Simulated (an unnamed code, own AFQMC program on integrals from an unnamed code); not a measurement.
# MoCH3Cl4O (quartet): quantum Monte Carlo beside coupled cluster as a fragment species, def2-SVP

How near does AFQMC come to the top of the ladder for MoCH3Cl4O (quartet)?

Method: def2-SVP, frozen cores; program: unnamed code, Gaussian basis, and an in-house AFQMC program on its integrals; all values are calculated.

The runs, in order: CCSD(T) on UHF; PBE (unrestricted); r2SCAN (unrestricted); CCSD(T) on UHF; PBE0 (unrestricted); MP2 on UHF; B3LYP (unrestricted); PBE (unrestricted); r2SCAN (unrestricted); PBE0 (unrestricted); B3LYP (unrestricted); wB97M-V (unrestricted); B2PLYP (unrestricted); wB97M-V (unrestricted); B2PLYP (unrestricted); Phaseless AFQMC, CISD trial on UHF.

38 further runs of the same task are left out: 6 that didn't finish, 32 set aside as unsound or not needed.

**1. The geometry**

The geometry is a PBE0/def2-SVP stationary point (not a proven minimum). No spin-orbit coupling is included. Elements past krypton take def2 core potentials.

10 atoms, charge 0, spin multiplicity 4.

Atoms are counted from 1 here; the program's logs count them from 0.

Bond lengths: C1–O2 1.412 Å, C1–H8 1.100 Å, C1–H9 1.101 Å, C1–H10 1.101 Å, O2–Mo3 1.822 Å, Mo3–Cl4 2.262 Å, Mo3–Cl5 2.373 Å, Mo3–Cl6 2.560 Å, Mo3–Cl7 2.317 Å. Angles: O2–C1–H8 111.4°, O2–C1–H9 108.3°, O2–C1–H10 108.1°, H8–C1–H9 109.9°, H8–C1–H10 110.1°, H9–C1–H10 108.9°, C1–O2–Mo3 134.4°, O2–Mo3–Cl4 111.7°, O2–Mo3–Cl5 117.2°, O2–Mo3–Cl6 93.1°, O2–Mo3–Cl7 97.1°, Cl4–Mo3–Cl5 127.5°, Cl4–Mo3–Cl6 95.3°, Cl4–Mo3–Cl7 97.0°, Cl5–Mo3–Cl6 65.1°, Cl5–Mo3–Cl7 94.9°, Cl6–Mo3–Cl7 160.0°.

**2. CCSD(T) on UHF**

File in.yaml:

```yaml
crystal:
  periodic: [false, false, false]
  atoms:
    - {symbol: C, position_ang: [0.084480, -1.978513, 0.593598]}
    - {symbol: O, position_ang: [0.293163, -0.905601, -0.301032]}
    - {symbol: Mo, position_ang: [-0.131019, 0.866296, -0.288539]}
    - {symbol: Cl, position_ang: [-2.125784, 1.255772, -1.280732]}
    - {symbol: Cl, position_ang: [1.644776, 2.406131, 0.038812]}
    - {symbol: Cl, position_ang: [1.268713, 1.356342, -2.375159]}
    - {symbol: Cl, position_ang: [-0.882584, 0.965344, 1.900640]}
    - {symbol: H, position_ang: [-0.339377, -1.630267, 1.546783]}
    - {symbol: H, position_ang: [-0.601502, -2.696256, 0.117955]}
    - {symbol: H, position_ang: [1.052733, -2.472058, 0.768015]}
basis:
  gaussian: {orbitals: def2-SVP}
magnetization: {spin_polarized: true, initial_magnetization: 3}
correlation: {method: ccsd_t, electrons: outside_noble_gas, hamiltonian_folder: ham}
```

Run with:

```sh
$ dft run in.yaml --threads 2 --pin off --events-out ev --progress --plain --max-ram 49920MiB --backend cuda --devices 0, --max-vram 37GiB
```

The program printed:

```text
Functional definition: HF
  name "HF"
  cite "Fock, Z. Phys. 61, 126 (1930) doi:10.1007/BF01340294"
  parent pbe
  exchange = exact_x
  correlation = 0
1395 factors; integrals over basis functions are off by at most 1.4e-3 eV
mean field evaluation 1: about -54946.7592 eV, gradient 2.9e1 eV
mean field evaluation 2: about -54947.1577 eV, gradient 3.0e1 eV
mean field evaluation 4: about -54951.7394 eV, gradient 4.5e0 eV
mean field evaluation 8: about -54951.9983 eV, gradient 6.9e-1 eV
mean field evaluation 16: about -54952.0424 eV, gradient 2.5e-6 eV
mean field evaluation 32: about -54951.5175 eV, gradient 9.6e-1 eV
mean field evaluation 64: about -54950.7322 eV, gradient 5.3e-1 eV
mean field evaluation 96: about -54952.0368 eV, gradient 3.4e-1 eV
mean field evaluation 128: about -54950.7401 eV, gradient 1.9e-1 eV
mean field evaluation 160: about -54950.5049 eV, gradient 3.9e-1 eV
mean field evaluation 192: about -54949.6055 eV, gradient 4.3e-1 eV
mean field evaluation 224: about -54949.6170 eV, gradient 1.7e-1 eV
mean field evaluation 256: about -54945.6467 eV, gradient 2.9e1 eV
mean field -54952.04237143 eV, -2019.4503093178 hartree, gradient 1.9e-6 eV, S^2 3.787052; 13 other end points of the search recorded, 0 dependent functions left out
determinant -54952.04237143 eV, -2019.4503093178 hartree, with singles and doubles -54981.37093056 eV, -2020.5281139863 hartree
determinant -54950.74468928 eV, -2019.4026203785 hartree, with singles and doubles -54980.08402587 eV, -2020.4808211111 hartree
determinant -54950.47732693 eV, -2019.3927949933 hartree, with singles and doubles -54979.87125056 eV, -2020.4730017630 hartree
26 core orbitals not correlated: weight in the atoms' cores, before any rotation towards them, 0.988 or more for the frozen orbitals, at most 0.008 for the correlated occupied ones
reference -54952.04237143 eV, -2019.4503093178 hartree; 25, 22 occupied and 95, 98 virtual orbitals, 1395 factors
second order -27.79129590 eV of doubles, -0.00000000 eV of singles
cycle   1  -29.33192373 eV  change   -3.4e-3 eV  update   6.7e-3
cycle   2  -29.33005817 eV  change    1.9e-3 eV  update   5.5e-3
cycle   3  -29.33202713 eV  change   -2.0e-3 eV  update   4.3e-3
cycle   4  -29.33666683 eV  change   -4.6e-3 eV  update   1.8e-3
cycle   5  -29.34203299 eV  change   -5.4e-3 eV  update   1.3e-3
cycle   6  -29.33987014 eV  change    2.2e-3 eV  update   8.2e-4
cycle   7  -29.33929224 eV  change    5.8e-4 eV  update   5.0e-4
cycle   8  -29.33927608 eV  change    1.6e-5 eV  update   2.2e-4
cycle   9  -29.33933434 eV  change   -5.8e-5 eV  update   1.5e-4
cycle  10  -29.33947642 eV  change   -1.4e-4 eV  update   8.6e-5
cycle  11  -29.33952229 eV  change   -4.6e-5 eV  update   5.6e-5
perturbative correction -1.07098113 eV, -0.0393578306 hartree
Total energy: -54982.45287485 eV, -2020.5678747054 hartree
```

Run time: 10 s. Hardware: 1 × NVIDIA H100 80GB HBM3 with 2 threads of AMD EPYC 7R13 (Zen 3), shared host; peak host memory 9 GiB.

From the report: ⟨S²⟩ of the determinant 3.787 (pure quartet: 3.75); correlation -30.4105 eV; T1 0.027; largest double amplitude 0.02.

This run also writes the integrals to the folder ham.

**3. PBE (unrestricted)**

in.yaml, as its differences from that of step 2:

```diff
@@ -16,2 +16,3 @@
 magnetization: {spin_polarized: true, initial_magnetization: 3}
-correlation: {method: ccsd_t, electrons: outside_noble_gas, hamiltonian_folder: ham}
+hamiltonian: {xc: {name: PBE}}
+output: {orbitals: {seedname: orbitals}}
```

Run with:

```sh
$ dft run in.yaml --threads 2 --pin off --events-out ev --progress --plain --max-ram 16640MiB --backend cpu
```

The program printed:

```text
Functional definition: PBE
  name "PBE"
  cite "Perdew, Burke & Ernzerhof, Phys. Rev. Lett. 77, 3865 (1996) doi:10.1103/PhysRevLett.77.3865"
  parent pbe
  parameter kappa = 0.804
  parameter beta = 0.06672455060314922
  exchange = pbe_x(kappa = kappa, mu = beta*pi^2/3)
  correlation = pbe_c(beta = beta)
1558 factors; their error is unknown
mean field evaluation 1: about -55034.5481 eV, gradient 3.9e1 eV
mean field evaluation 2: about -54916.8777 eV, gradient 1.5e2 eV
mean field evaluation 4: about -55036.2067 eV, gradient 3.5e1 eV
mean field evaluation 8: about -55041.8784 eV, gradient 1.1e0 eV
mean field evaluation 16: about -55041.8077 eV, gradient 6.2e-3 eV
mean field evaluation 32: about -55038.8243 eV, gradient 1.3e1 eV
mean field evaluation 64: about -55038.7520 eV, gradient 3.4e0 eV
mean field -55041.80765182 eV, -2022.7491225271 hartree, gradient 2.6e-5 eV, S^2 3.759276; 4 other end points of the search recorded, 0 dependent functions left out
reference -55041.80772338 eV, -2022.7491251571 hartree; 51, 48 occupied and 95, 98 virtual orbitals, 1558 factors
Total energy: -55041.80772338 eV, -2022.7491251571 hartree
```

It took 17 s on 2 threads of AMD EPYC 7R13 (Zen 3), shared host; peak memory 9 GiB.

From the report: ⟨S²⟩ of the determinant 3.759 (pure quartet: 3.75).

**4. r2SCAN (unrestricted)**

in.yaml, as its differences from that of step 3:

```diff
@@ -16,3 +16,2 @@
 magnetization: {spin_polarized: true, initial_magnetization: 3}
-hamiltonian: {xc: {name: PBE}}
-output: {orbitals: {seedname: orbitals}}
+hamiltonian: {xc: {name: r2SCAN}}
```

Same command.

The program printed:

```text
Functional definition: r2SCAN
  name "r2SCAN"
  cite "Furness, Kaplan, Ning, Perdew & Sun, J. Phys. Chem. Lett. 11, 8208 (2020) doi:10.1021/acs.jpclett.0c02405"
  cite "Furness, Kaplan, Ning, Perdew & Sun, J. Phys. Chem. Lett. 11, 9248 (2020) doi:10.1021/acs.jpclett.0c03077"
  parent r2scan
  parameter k0 = 0.174
  parameter k1 = 0.065
  parameter a1 = 4.9479
  exchange = r2scan_x(k0 = k0, k1 = k1, a1 = a1)
  correlation = r2scan_c
1558 factors; their error is unknown
mean field evaluation 1: about -55055.6973 eV, gradient 3.6e1 eV
mean field evaluation 2: about -54954.8203 eV, gradient 1.4e2 eV
mean field evaluation 4: about -55058.2435 eV, gradient 2.6e1 eV
mean field evaluation 8: about -55061.6245 eV, gradient 4.8e-1 eV
mean field evaluation 16: about -55061.5491 eV, gradient 3.9e-3 eV
mean field evaluation 32: about -55059.6915 eV, gradient 6.3e0 eV
mean field -55061.54913589 eV, -2023.4746086854 hartree, gradient 8.3e-5 eV, S^2 3.765637; 6 other end points of the search recorded, 0 dependent functions left out
reference -55061.54916695 eV, -2023.4746098268 hartree; 51, 48 occupied and 95, 98 virtual orbitals, 1558 factors
Total energy: -55061.54916695 eV, -2023.4746098268 hartree
```

It took 27 s on 2 threads of AMD EPYC 7R13 (Zen 3), shared host; peak memory 9 GiB.

From the report: ⟨S²⟩ of the determinant 3.766 (pure quartet: 3.75).

**5. CCSD(T) on UHF**

in.yaml, as its differences from that of step 4:

```diff
@@ -14,4 +14,4 @@
 basis:
-  gaussian: {orbitals: def2-SVP}
+  gaussian: {orbitals: def2-TZVPP}
 magnetization: {spin_polarized: true, initial_magnetization: 3}
-hamiltonian: {xc: {name: r2SCAN}}
+correlation: {method: ccsd_t, electrons: outside_noble_gas}
```

Run with:

```sh
$ dft run in.yaml --threads 2 --pin off --events-out ev --progress --plain --max-ram 49920MiB --backend cuda --devices 0, --max-vram 37GiB
```

The program printed:

```text
Functional definition: HF
  name "HF"
  cite "Fock, Z. Phys. 61, 126 (1930) doi:10.1007/BF01340294"
  parent pbe
  exchange = exact_x
  correlation = 0
2005 factors; integrals over basis functions are off by at most 1.1e-3 eV
mean field evaluation 1: about -54967.8435 eV, gradient 3.4e1 eV
mean field evaluation 2: about -54967.8720 eV, gradient 3.4e1 eV
mean field evaluation 4: about -54973.2915 eV, gradient 5.3e0 eV
mean field evaluation 8: about -54973.6139 eV, gradient 5.5e-1 eV
mean field evaluation 16: about -54973.6419 eV, gradient 2.4e-6 eV
mean field evaluation 32: about -54971.7995 eV, gradient 2.9e0 eV
mean field evaluation 64: about -54972.1838 eV, gradient 3.0e0 eV
mean field evaluation 96: about -54970.0845 eV, gradient 5.1e0 eV
mean field evaluation 128: about -54970.5647 eV, gradient 1.4e1 eV
mean field evaluation 160: about -54970.9882 eV, gradient 2.9e0 eV
mean field evaluation 192: about -54971.1868 eV, gradient 1.8e0 eV
mean field evaluation 224: about -54966.8421 eV, gradient 1.7e1 eV
mean field -54973.64191190 eV, -2020.2440777895 hartree, gradient 2.6e-6 eV, S^2 3.792623; 12 other end points of the search recorded, 0 dependent functions left out
determinant -54973.64191190 eV, -2020.2440777895 hartree, with singles and doubles -55012.70039278 eV, -2021.6794504872 hartree
determinant -54972.33186920 eV, -2020.1959346081 hartree, with singles and doubles -55011.42680427 eV, -2021.6326469725 hartree
determinant -54972.06314982 eV, -2020.1860593532 hartree, with singles and doubles -55011.21353589 eV, -2021.6248095043 hartree
26 core orbitals not correlated: weight in the atoms' cores, before any rotation towards them, 0.987 or more for the frozen orbitals, at most 0.009 for the correlated occupied ones
reference -54973.64191190 eV, -2020.2440777895 hartree; 25, 22 occupied and 277, 280 virtual orbitals, 2005 factors
second order -37.20561110 eV of doubles, -0.00000000 eV of singles
cycle   1  -38.75824230 eV  change    -2.0e0 eV  update   3.4e-2
cycle   2  -38.85734108 eV  change   -9.9e-2 eV  update   1.1e-2
cycle   3  -38.85358185 eV  change    3.8e-3 eV  update   8.1e-3
cycle   4  -38.86234028 eV  change   -8.8e-3 eV  update   5.0e-3
cycle   5  -38.86650090 eV  change   -4.2e-3 eV  update   3.2e-3
cycle   6  -38.87007349 eV  change   -3.6e-3 eV  update   1.9e-3
cycle   7  -38.86952415 eV  change    5.5e-4 eV  update   1.2e-3
cycle   8  -38.87013490 eV  change   -6.1e-4 eV  update   8.2e-4
cycle   9  -38.87006480 eV  change    7.0e-5 eV  update   5.3e-4
cycle  10  -38.86993160 eV  change    1.3e-4 eV  update   3.0e-4
cycle  11  -38.86985931 eV  change    7.2e-5 eV  update   1.8e-4
cycle  12  -38.87005861 eV  change   -2.0e-4 eV  update   1.1e-4
cycle  13  -38.87001910 eV  change    4.0e-5 eV  update   6.5e-5
cycle  14  -38.87000989 eV  change    9.2e-6 eV  update   3.9e-5
perturbative correction -2.04078798 eV, -0.0749975749 hartree
Total energy: -55014.55270977 eV, -2021.7475218808 hartree
```

It took 47 s on 1 × NVIDIA H100 80GB HBM3 with 2 threads of AMD EPYC 7R13 (Zen 3), shared host; peak host memory 9 GiB.

From the report: ⟨S²⟩ of the determinant 3.793 (pure quartet: 3.75); correlation -40.9108 eV; T1 0.027; largest double amplitude 0.02.

**6. PBE0 (unrestricted)**

in.yaml, as its differences from that of step 5:

```diff
@@ -14,4 +14,5 @@
 basis:
-  gaussian: {orbitals: def2-TZVPP}
+  gaussian: {orbitals: def2-SVP}
 magnetization: {spin_polarized: true, initial_magnetization: 3}
-correlation: {method: ccsd_t, electrons: outside_noble_gas}
+hamiltonian: {xc: {name: PBE0}}
+output: {orbitals: {seedname: orbitals}}
```

Run with:

```sh
$ dft run in.yaml --threads 2 --pin off --events-out ev --progress --plain --max-ram 16640MiB --backend cpu
```

The program printed:

```text
Functional definition: PBE0
  name "PBE0"
  cite "Adamo & Barone, J. Chem. Phys. 110, 6158 (1999) doi:10.1063/1.478522"
  cite "Perdew, Burke & Ernzerhof, Phys. Rev. Lett. 77, 3865 (1996) doi:10.1103/PhysRevLett.77.3865"
  parent pbe
  parameter a = 0.25
  parameter kappa = 0.804
  parameter beta = 0.06672455060314922
  exchange = (1 - a)*pbe_x(kappa = kappa, mu = beta*pi^2/3) + a*exact_x
  correlation = pbe_c(beta = beta)
1395 factors; integrals over basis functions are off by at most 1.4e-3 eV
mean field evaluation 1: about -55039.8130 eV, gradient 3.2e1 eV
mean field evaluation 2: about -54986.6542 eV, gradient 1.1e2 eV
mean field evaluation 4: about -55044.1147 eV, gradient 5.4e0 eV
mean field evaluation 8: about -55044.5770 eV, gradient 1.1e0 eV
mean field evaluation 16: about -55044.5850 eV, gradient 6.9e-3 eV
mean field evaluation 32: about -55044.4790 eV, gradient 1.3e0 eV
mean field -55044.58499705 eV, -2022.8511880819 hartree, gradient 2.9e-5 eV, S^2 3.764321; 4 other end points of the search recorded, 0 dependent functions left out
reference -55044.58505039 eV, -2022.8511900421 hartree; 51, 48 occupied and 95, 98 virtual orbitals, 1395 factors
Total energy: -55044.58505039 eV, -2022.8511900421 hartree
```

Run time: 14 s. Hardware: 2 threads of AMD EPYC 7R13 (Zen 3), shared host; peak memory 9 GiB.

From the report: ⟨S²⟩ of the determinant 3.764 (pure quartet: 3.75).

**7. MP2 on UHF**

in.yaml, as its differences from that of step 6:

```diff
@@ -14,5 +14,4 @@
 basis:
-  gaussian: {orbitals: def2-SVP}
+  gaussian: {orbitals: "def2-QZVPP.json"}
 magnetization: {spin_polarized: true, initial_magnetization: 3}
-hamiltonian: {xc: {name: PBE0}}
-output: {orbitals: {seedname: orbitals}}
+correlation: {method: mp2, electrons: outside_noble_gas}
```

Run with:

```sh
$ dft run in.yaml --threads 2 --pin off --events-out ev --progress --plain --max-ram 49920MiB --backend cuda --devices 0, --max-vram 37GiB
```

The program printed:

```text
Functional definition: HF
  name "HF"
  cite "Fock, Z. Phys. 61, 126 (1930) doi:10.1007/BF01340294"
  parent pbe
  exchange = exact_x
  correlation = 0
3405 factors; integrals over basis functions are off by at most 1.0e-3 eV
mean field evaluation 1: about -54969.3981 eV, gradient 3.4e1 eV
mean field evaluation 2: about -54969.4190 eV, gradient 3.4e1 eV
mean field evaluation 4: about -54974.9647 eV, gradient 5.5e0 eV
mean field evaluation 8: about -54975.2972 eV, gradient 5.8e-1 eV
mean field evaluation 16: about -54975.3314 eV, gradient 2.6e-6 eV
mean field evaluation 32: about -54969.9322 eV, gradient 6.6e0 eV
mean field -54975.33139709 eV, -2020.3061652249 hartree, gradient 6.0e-6 eV, S^2 3.793454; 9 other end points of the search recorded, 0 dependent functions left out
26 core orbitals not correlated: weight in the atoms' cores, before any rotation towards them, 0.987 or more for the frozen orbitals, at most 0.009 for the correlated occupied ones
reference -54975.33139709 eV, -2020.3061652249 hartree; 25, 22 occupied and 514, 517 virtual orbitals, 3405 factors
second order -40.42556578 eV of doubles, -0.00000000 eV of singles
Total energy: -55015.75696286 eV, -2021.7917773658 hartree
```

It took 11 s on 1 × NVIDIA H100 80GB HBM3 with 2 threads of AMD EPYC 7R13 (Zen 3), shared host; peak host memory 9 GiB.

From the report: ⟨S²⟩ of the determinant 3.793 (pure quartet: 3.75).

**8. B3LYP (unrestricted)**

in.yaml, as its differences from that of step 7:

```diff
@@ -14,4 +14,4 @@
 basis:
-  gaussian: {orbitals: "def2-QZVPP.json"}
+  gaussian: {orbitals: def2-SVP}
 magnetization: {spin_polarized: true, initial_magnetization: 3}
-correlation: {method: mp2, electrons: outside_noble_gas}
+hamiltonian: {xc: {name: B3LYP}}
```

Run with:

```sh
$ dft run in.yaml --threads 2 --pin off --events-out ev --progress --plain --max-ram 16640MiB --backend cpu
```

The program printed:

```text
Functional definition: B3LYP
  name "B3LYP"
  cite "Stephens, Devlin, Chabalowski & Frisch, J. Phys. Chem. 98, 11623 (1994) doi:10.1021/j100096a001"
  cite "Becke, Phys. Rev. A 38, 3098 (1988) doi:10.1103/PhysRevA.38.3098"
  cite "Lee, Yang & Parr, Phys. Rev. B 37, 785 (1988) doi:10.1103/PhysRevB.37.785"
  cite "Vosko, Wilk & Nusair, Can. J. Phys. 58, 1200 (1980) doi:10.1139/p80-159"
  parameter a0 = 0.2
  parameter ax = 0.72
  parameter ac = 0.81
  exchange = (1 - a0 - ax)*slater_x + ax*b88_x + a0*exact_x
  correlation = (1 - ac)*vwn_rpa_c + ac*lyp_c
1395 factors; integrals over basis functions are off by at most 1.4e-3 eV
mean field evaluation 1: about -55061.2704 eV, gradient 3.5e1 eV
mean field evaluation 2: about -54988.3440 eV, gradient 1.3e2 eV
mean field evaluation 4: about -55066.2995 eV, gradient 8.7e0 eV
mean field evaluation 8: about -55066.9301 eV, gradient 1.2e0 eV
mean field evaluation 16: about -55066.9393 eV, gradient 2.6e-3 eV
mean field evaluation 32: about -55066.1996 eV, gradient 4.4e0 eV
mean field -55066.93931819 eV, -2023.6726942315 hartree, gradient 5.3e-5 eV, S^2 3.760892; 4 other end points of the search recorded, 0 dependent functions left out
reference -55066.93966000 eV, -2023.6727067928 hartree; 51, 48 occupied and 95, 98 virtual orbitals, 1395 factors
Total energy: -55066.93966000 eV, -2023.6727067928 hartree
```

It took 13 s on 2 threads of AMD EPYC 7R13 (Zen 3), shared host; peak memory 9 GiB.

From the report: ⟨S²⟩ of the determinant 3.761 (pure quartet: 3.75).

**9. PBE (unrestricted)**

in.yaml, as its differences from that of step 8:

```diff
@@ -14,4 +14,5 @@
 basis:
-  gaussian: {orbitals: def2-SVP}
+  gaussian: {orbitals: def2-TZVP}
 magnetization: {spin_polarized: true, initial_magnetization: 3}
-hamiltonian: {xc: {name: B3LYP}}
+hamiltonian: {xc: {name: PBE}}
+output: {orbitals: {seedname: orbitals}}
```

Run with:

```sh
$ dft run in.yaml --threads 2 --pin off --events-out ev --progress --plain --max-ram 49920MiB --backend cuda --devices 0, --max-vram 37GiB
```

The program printed:

```text
Functional definition: PBE
  name "PBE"
  cite "Perdew, Burke & Ernzerhof, Phys. Rev. Lett. 77, 3865 (1996) doi:10.1103/PhysRevLett.77.3865"
  parent pbe
  parameter kappa = 0.804
  parameter beta = 0.06672455060314922
  exchange = pbe_x(kappa = kappa, mu = beta*pi^2/3)
  correlation = pbe_c(beta = beta)
1795 factors; their error is unknown
mean field evaluation 1: about -55053.7393 eV, gradient 4.7e1 eV
mean field evaluation 2: about -54902.6712 eV, gradient 1.7e2 eV
mean field evaluation 4: about -55056.8174 eV, gradient 4.0e1 eV
mean field evaluation 8: about -55063.3142 eV, gradient 1.6e0 eV
mean field evaluation 16: about -55063.3053 eV, gradient 1.1e-2 eV
mean field evaluation 32: about -55058.0787 eV, gradient 2.0e1 eV
mean field evaluation 64: about -55061.6268 eV, gradient 2.4e0 eV
mean field -55063.30533660 eV, -2023.5391478710 hartree, gradient 2.5e-5 eV, S^2 3.760528; 4 other end points of the search recorded, 0 dependent functions left out
reference -55063.30539724 eV, -2023.5391500996 hartree; 51, 48 occupied and 217, 220 virtual orbitals, 1795 factors
Total energy: -55063.30539724 eV, -2023.5391500996 hartree
```

Run time: 8 s. Hardware: 1 × NVIDIA H100 80GB HBM3 with 2 threads of AMD EPYC 7R13 (Zen 3), shared host; peak host memory 9 GiB.

From the report: ⟨S²⟩ of the determinant 3.761 (pure quartet: 3.75).

**10. r2SCAN (unrestricted)**

in.yaml, as its differences from that of step 9:

```diff
@@ -16,3 +16,2 @@
 magnetization: {spin_polarized: true, initial_magnetization: 3}
-hamiltonian: {xc: {name: PBE}}
-output: {orbitals: {seedname: orbitals}}
+hamiltonian: {xc: {name: r2SCAN}}
```

Same command.

The program printed:

```text
Functional definition: r2SCAN
  name "r2SCAN"
  cite "Furness, Kaplan, Ning, Perdew & Sun, J. Phys. Chem. Lett. 11, 8208 (2020) doi:10.1021/acs.jpclett.0c02405"
  cite "Furness, Kaplan, Ning, Perdew & Sun, J. Phys. Chem. Lett. 11, 9248 (2020) doi:10.1021/acs.jpclett.0c03077"
  parent r2scan
  parameter k0 = 0.174
  parameter k1 = 0.065
  parameter a1 = 4.9479
  exchange = r2scan_x(k0 = k0, k1 = k1, a1 = a1)
  correlation = r2scan_c
1795 factors; their error is unknown
mean field evaluation 1: about -55074.7986 eV, gradient 4.3e1 eV
mean field evaluation 2: about -54945.1808 eV, gradient 1.6e2 eV
mean field evaluation 4: about -55078.9489 eV, gradient 3.0e1 eV
mean field evaluation 8: about -55082.7434 eV, gradient 8.7e-1 eV
mean field evaluation 16: about -55082.7284 eV, gradient 8.3e-3 eV
mean field evaluation 32: about -55080.8484 eV, gradient 6.7e0 eV
mean field -55082.72844217 eV, -2024.2529338356 hartree, gradient 8.3e-5 eV, S^2 3.768021; 4 other end points of the search recorded, 0 dependent functions left out
reference -55082.72846194 eV, -2024.2529345619 hartree; 51, 48 occupied and 217, 220 virtual orbitals, 1795 factors
Total energy: -55082.72846194 eV, -2024.2529345619 hartree
```

Wall time 5.5 s (1 × NVIDIA H100 80GB HBM3 with 2 threads of AMD EPYC 7R13 (Zen 3), shared host); peak host memory 9 GiB.

From the report: ⟨S²⟩ of the determinant 3.768 (pure quartet: 3.75).

[end of part 1 of 2]
